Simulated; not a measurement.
# GeH (doublet): wave-function methods side by side at distance Ge1–H2 = 4.372 Å, cc-pVQZ, part 2 of 2

Gaussian basis; cc-pVQZ, core rule «outside noble gas», up to 14 orbitals frozen.

### Step 7. CASSCF and MRCISD+Q, 3 electrons in 3 orbitals

in.yaml

```yaml
crystal:
  periodic: [false, false, false]
  atoms:
    - {symbol: Ge, position_ang: [0.000000, 0.000000, 0.000000]}
    - {symbol: H, position_ang: [0.000000, 0.000000, 4.372000]}
basis:
  gaussian: {orbitals: cc-pVQZ}
magnetization: {spin_polarized: false, initial_magnetization: 1}
correlation: {method: fic_mrcisd_q, electrons: outside_noble_gas, active_space: {window: {electrons: 3, orbitals: 3}}}
```

The run is started by

```
dft run in.yaml --threads 2 --pin off --events-out ev --progress --plain --max-ram 24576MiB --backend cuda --devices 0, --max-vram 18GiB
```

Log, cut to the lines that bear on the results:

```text
Functional definition: HF
  name "HF"
  cite "Fock, Z. Phys. 61, 126 (1930) doi:10.1007/BF01340294"
  parent pbe
[...]
592 factors; integrals over basis functions are off by at most 7.4e-4 eV
[...]
mean field -56485.51526009 eV, -2075.8043985508 hartree, gradient 8.8e-6 eV, S^2 0.750000; 11 other end points of the search recorded, 0 dependent functions left out
reference -56485.51526009 eV, -2075.8043985508 hartree; 17, 16 occupied and 81, 82 virtual orbitals, 592 factors
state -56487.02841407 eV, -2075.8600059342 hartree
contracted CI cycle   1: correlation 0.00000000 eV, 0.0000000000 hartree, residual 9.39e0 eV
contracted CI cycle   2: correlation -1.83407499 eV, -0.0674010125 hartree, residual 1.80e0 eV
contracted CI cycle   3: correlation -1.89928559 eV, -0.0697974581 hartree, residual 4.50e-1 eV
contracted CI cycle   4: correlation -1.90446955 eV, -0.0699879649 hartree, residual 1.48e-1 eV
contracted CI cycle   5: correlation -1.90482681 eV, -0.0700010941 hartree, residual 4.71e-2 eV
contracted CI cycle   6: correlation -1.90485767 eV, -0.0700022282 hartree, residual 1.39e-2 eV
contracted CI cycle   7: correlation -1.90486079 eV, -0.0700023429 hartree, residual 3.94e-3 eV
contracted CI cycle   8: correlation -1.90486101 eV, -0.0700023510 hartree, residual 1.30e-3 eV
contracted CI cycle   9: correlation -1.90486104 eV, -0.0700023519 hartree, residual 3.05e-4 eV
state -56487.02841407 eV, -2075.8600059342 hartree; corrected -56489.04809922 eV, -2075.9342279943 hartree
Total energy: -56489.04809922 eV, -2075.9342279943 hartree
```

Run time: 21 s. Hardware: 1 × H100 (card shared with other runs) with 2 threads of AMD EPYC 7R13, shared host; peak host memory 0.81 GiB.

From the report: 5 determinants; active occupations 1.10, 1.00, 0.90.

### Step 8. CASSCF and NEVPT2, 3 electrons in 3 orbitals

Changes to in.yaml since step 7:

```diff
@@ -8,2 +8,2 @@
 magnetization: {spin_polarized: false, initial_magnetization: 1}
-correlation: {method: fic_mrcisd_q, electrons: outside_noble_gas, active_space: {window: {electrons: 3, orbitals: 3}}}
+correlation: {method: sc_nevpt2, electrons: outside_noble_gas, active_space: {window: {electrons: 3, orbitals: 3}}}
```

Same command.

Log, cut to the lines that bear on the results:

```text
Functional definition: HF
  name "HF"
  cite "Fock, Z. Phys. 61, 126 (1930) doi:10.1007/BF01340294"
  parent pbe
[...]
592 factors; integrals over basis functions are off by at most 7.4e-4 eV
[...]
mean field -56485.51526009 eV, -2075.8043985508 hartree, gradient 8.8e-6 eV, S^2 0.750000; 11 other end points of the search recorded, 0 dependent functions left out
reference -56485.51526009 eV, -2075.8043985508 hartree; 17, 16 occupied and 81, 82 virtual orbitals, 592 factors
state -56487.02841407 eV, -2075.8600059342 hartree
state -56487.02841407 eV, -2075.8600059342 hartree; corrected -56488.61716743 eV, -2075.9183915432 hartree
Total energy: -56488.61716743 eV, -2075.9183915432 hartree
```

It took 17 s on 1 × H100 (card shared with other runs) with 2 threads of AMD EPYC 7R13, shared host; peak host memory 0.78 GiB.

From the report: 5 determinants; active occupations 1.10, 1.00, 0.90.

### Step 9. CASSCF and MRCISD+Q, 5 electrons in 5 orbitals

in.yaml

```yaml
crystal:
  periodic: [false, false, false]
  atoms:
    - {symbol: Ge, position_ang: [0.000000, 0.000000, 0.000000]}
    - {symbol: H, position_ang: [0.000000, 0.000000, 4.372000]}
basis:
  gaussian: {orbitals: cc-pVQZ}
magnetization: {spin_polarized: false, initial_magnetization: 1}
correlation: {method: fic_mrcisd_q, electrons: outside_noble_gas, active_space: {window: {electrons: 5, orbitals: 5}, shells: [{species: Ge, l: s, shell: 4}, {species: Ge, l: p, shell: 4}, {species: H, l: s, shell: 1}]}}
```

The command is unchanged.

Log, cut to the lines that bear on the results:

```text
Functional definition: HF
  name "HF"
  cite "Fock, Z. Phys. 61, 126 (1930) doi:10.1007/BF01340294"
  parent pbe
[...]
956 factors; integrals over basis functions are off by at most 2.6e-7 eV
[...]
mean field -56485.51527155 eV, -2075.8043989721 hartree, gradient 4.5e-6 eV, S^2 0.750000; 11 other end points of the search recorded, 0 dependent functions left out
reference -56485.51527155 eV, -2075.8043989721 hartree; 17, 16 occupied and 81, 82 virtual orbitals, 956 factors
state -56487.36321214 eV, -2075.8723095362 hartree
contracted CI cycle   1: correlation 0.00000000 eV, 0.0000000000 hartree, residual 8.72e0 eV
contracted CI cycle   2: correlation -1.53744933 eV, -0.0565002208 hartree, residual 1.69e0 eV
contracted CI cycle   3: correlation -1.59169060 eV, -0.0584935507 hartree, residual 3.48e-1 eV
contracted CI cycle   4: correlation -1.59389969 eV, -0.0585747334 hartree, residual 8.94e-2 eV
contracted CI cycle   5: correlation -1.59403309 eV, -0.0585796357 hartree, residual 2.69e-2 eV
contracted CI cycle   6: correlation -1.59404280 eV, -0.0585799925 hartree, residual 7.77e-3 eV
contracted CI cycle   7: correlation -1.59404360 eV, -0.0585800217 hartree, residual 1.89e-3 eV
contracted CI cycle   8: correlation -1.59404366 eV, -0.0585800239 hartree, residual 5.00e-4 eV
state -56487.36321214 eV, -2075.8723095362 hartree; corrected -56489.03324924 eV, -2075.9336822678 hartree
Total energy: -56489.03324924 eV, -2075.9336822678 hartree
Checks for a lower state left out: starts, orbital_swaps
```

Run time: 6.5 s. Hardware: 1 × H100 (card shared with other runs) with 2 threads of AMD EPYC 7R13, shared host; peak host memory 0.79 GiB.

From the report: 24 determinants; active occupations 1.97, 1.10, 1.00, 0.90, 0.04.

### Step 10. CASSCF and NEVPT4(SD), 5 electrons in 5 orbitals

in.yaml

```yaml
crystal:
  periodic: [false, false, false]
  atoms:
    - {symbol: Ge, position_ang: [0.000000, 0.000000, 0.000000]}
    - {symbol: H, position_ang: [0.000000, 0.000000, 4.372000]}
basis:
  gaussian: {orbitals: cc-pVQZ}
magnetization: {spin_polarized: false, initial_magnetization: 1}
correlation: {method: fic_nevpt4_sd, electrons: outside_noble_gas, active_space: {window: {electrons: 5, orbitals: 5}, shells: [{species: Ge, l: s, shell: 4}, {species: Ge, l: p, shell: 4}, {species: H, l: s, shell: 1}]}}
```

Launched as before.

Log, cut to the lines that bear on the results:

```text
Functional definition: HF
  name "HF"
  cite "Fock, Z. Phys. 61, 126 (1930) doi:10.1007/BF01340294"
  parent pbe
[...]
956 factors; integrals over basis functions are off by at most 2.6e-7 eV
[...]
mean field -56485.51527155 eV, -2075.8043989721 hartree, gradient 4.5e-6 eV, S^2 0.750000; 11 other end points of the search recorded, 0 dependent functions left out
reference -56485.51527155 eV, -2075.8043989721 hartree; 17, 16 occupied and 81, 82 virtual orbitals, 956 factors
state -56487.36321214 eV, -2075.8723095362 hartree
state -56487.36321214 eV, -2075.8723095362 hartree; corrected -56488.99234331 eV, -2075.9321790023 hartree
Total energy: -56488.99234331 eV, -2075.9321790023 hartree
Checks for a lower state left out: starts, orbital_swaps
```

Run time: 4.7 s. Hardware: 1 × H100 (card shared with other runs) with 2 threads of AMD EPYC 7R13, shared host; peak host memory 0.78 GiB.

From the report: 24 determinants; active occupations 1.97, 1.10, 1.00, 0.90, 0.04.

### Step 11. CASSCF and NEVPT2, 5 electrons in 5 orbitals

in.yaml

```yaml
crystal:
  periodic: [false, false, false]
  atoms:
    - {symbol: Ge, position_ang: [0.000000, 0.000000, 0.000000]}
    - {symbol: H, position_ang: [0.000000, 0.000000, 4.372000]}
basis:
  gaussian: {orbitals: cc-pVQZ}
magnetization: {spin_polarized: false, initial_magnetization: 1}
correlation: {method: sc_nevpt2, electrons: outside_noble_gas, active_space: {window: {electrons: 5, orbitals: 5}, shells: [{species: Ge, l: s, shell: 4}, {species: Ge, l: p, shell: 4}, {species: H, l: s, shell: 1}]}}
```

The run is started by

```
dft run in.yaml --threads 1 --pin off --events-out ev --progress --plain --max-ram 4096MiB --backend cpu
```

Log, cut to the lines that bear on the results:

```text
Functional definition: HF
  name "HF"
  cite "Fock, Z. Phys. 61, 126 (1930) doi:10.1007/BF01340294"
  parent pbe
[...]
956 factors; integrals over basis functions are off by at most 2.6e-7 eV
[...]
mean field -56485.51527155 eV, -2075.8043989721 hartree, gradient 4.5e-6 eV, S^2 0.750000; 11 other end points of the search recorded, 0 dependent functions left out
reference -56485.51527155 eV, -2075.8043989721 hartree; 17, 16 occupied and 81, 82 virtual orbitals, 956 factors
state -56487.36321214 eV, -2075.8723095362 hartree
state -56487.36321214 eV, -2075.8723095362 hartree; corrected -56488.67948170 eV, -2075.9206815503 hartree
Total energy: -56488.67948170 eV, -2075.9206815503 hartree
Checks for a lower state left out: starts, orbital_swaps
```

Wall time 15 s (1 thread of AMD EPYC 7R13, shared host).

From the report: 24 determinants; active occupations 1.97, 1.10, 1.00, 0.90, 0.04.

### Step 12. How many determinants matter

Natural occupations of the CASSCF valence state about the gap (report; correlated orbitals 1 to 5): 1.966, 1.104, 1.000, 0.895, 0.035. The count of effectively unpaired electrons, Σ n²(2 − n)², is 2.97; a single determinant of this spin has 1.

### Step 13. All levels against the top one

No level here is safe as a reference; UCCSDT(Q) serves as a yardstick only. Rows without a time are mean-field rows or come out of runs for another level: lower rungs of the coupled-cluster runs, CASSCF and MRCISD of the multireference runs, or the Hartree-Fock search. The times of RCCSD(T), UCCSD(T) include forces.

Differences are taken before rounding.

| method | energy from the lowest ROHF (kcal/mol) | from UCCSDT(Q) (kcal/mol) | time |
| --- | --- | --- | --- |
| UHF | -37.17 | +43.99 |  |
| RMP2 | -29.15 | +52.01 |  |
| UMP2 | -70.86 | +10.30 |  |
| RCCSD | -78.68 | +2.49 |  |
| UCCSD | -79.45 | +1.71 |  |
| RCCSD(T) | -82.50 | -1.34 | 71 s |
| UCCSD(T) | -80.78 | +0.38 | 87 s |
| BCCD(T) | -80.48 | +0.68 | 16 s (GPU) |
| UCCSDT | -81.12 | +0.04 |  |
| UCCSDT(Q) | -81.16 | 0 | 23 s (GPU) |
| CASSCF pair | -34.89 | +46.27 |  |
| NEVPT2 pair | -71.53 | +9.63 | 17 s (GPU) |
| MRCISD pair | -78.82 | +2.34 |  |
| MRCISD+Q pair | -81.47 | -0.31 | 21 s (GPU) |
| CASSCF valence | -42.61 | +38.55 |  |
| NEVPT2 valence | -72.97 | +8.19 | 15 s |
| NEVPT4(SD) valence | -80.18 | +0.98 | 4.7 s (GPU) |
| MRCISD valence | -79.37 | +1.79 |  |
| MRCISD+Q valence | -81.13 | +0.03 | 6.5 s (GPU) |

Some runs used a GPU and others CPU threads alone; cost is compared among the GPU runs only.

Among the levels timed on like hardware and quicker than the yardstick, those that no quicker one beats, quickest first: NEVPT4(SD) valence (4.7 s, +0.98 kcal/mol); MRCISD+Q valence (6.5 s, +0.03 kcal/mol).

Left out of the table: ROHF (another determinant or state than the rows shown).

The program flags RCCSD(T), BCCD(T) as in doubt (see the logs), so those rows may rest on another solution.

### Step 14. Outcome

What follows sums up all 2 parts.

| quantity | value |
| --- | --- |
| UCCSDT(Q) from the ROHF energy | -3.5195 eV |
| RMP2 from UCCSDT(Q) | +52.01 kcal/mol |
| UMP2 from UCCSDT(Q) | +10.30 kcal/mol |
| RCCSD from UCCSDT(Q) | +2.49 kcal/mol |
| RCCSD(T) from UCCSDT(Q) | -1.34 kcal/mol |
| UCCSD(T) from UCCSDT(Q) | +0.38 kcal/mol |
| NEVPT2 pair from UCCSDT(Q) | +9.63 kcal/mol |
| MRCISD+Q pair from UCCSDT(Q) | -0.31 kcal/mol |
| NEVPT2 valence from UCCSDT(Q) | +8.19 kcal/mol |
| T1 diagnostic | 0.481 |
| effectively unpaired electrons | 2.97 |

In words: RCCSD(T) lands -1.34 kcal/mol from the yardstick (1.6 % of the correlation energy). CCSD(T) misses by -1.34 kcal/mol on the restricted determinant and by +0.38 kcal/mol on the unrestricted one; the two need not hold the same state or core. With 3.0 effectively unpaired electrons against 1 the state is strongly multireference. Warnings: spin contamination; coupled cluster took another determinant than the lowest; large T1 diagnostic.
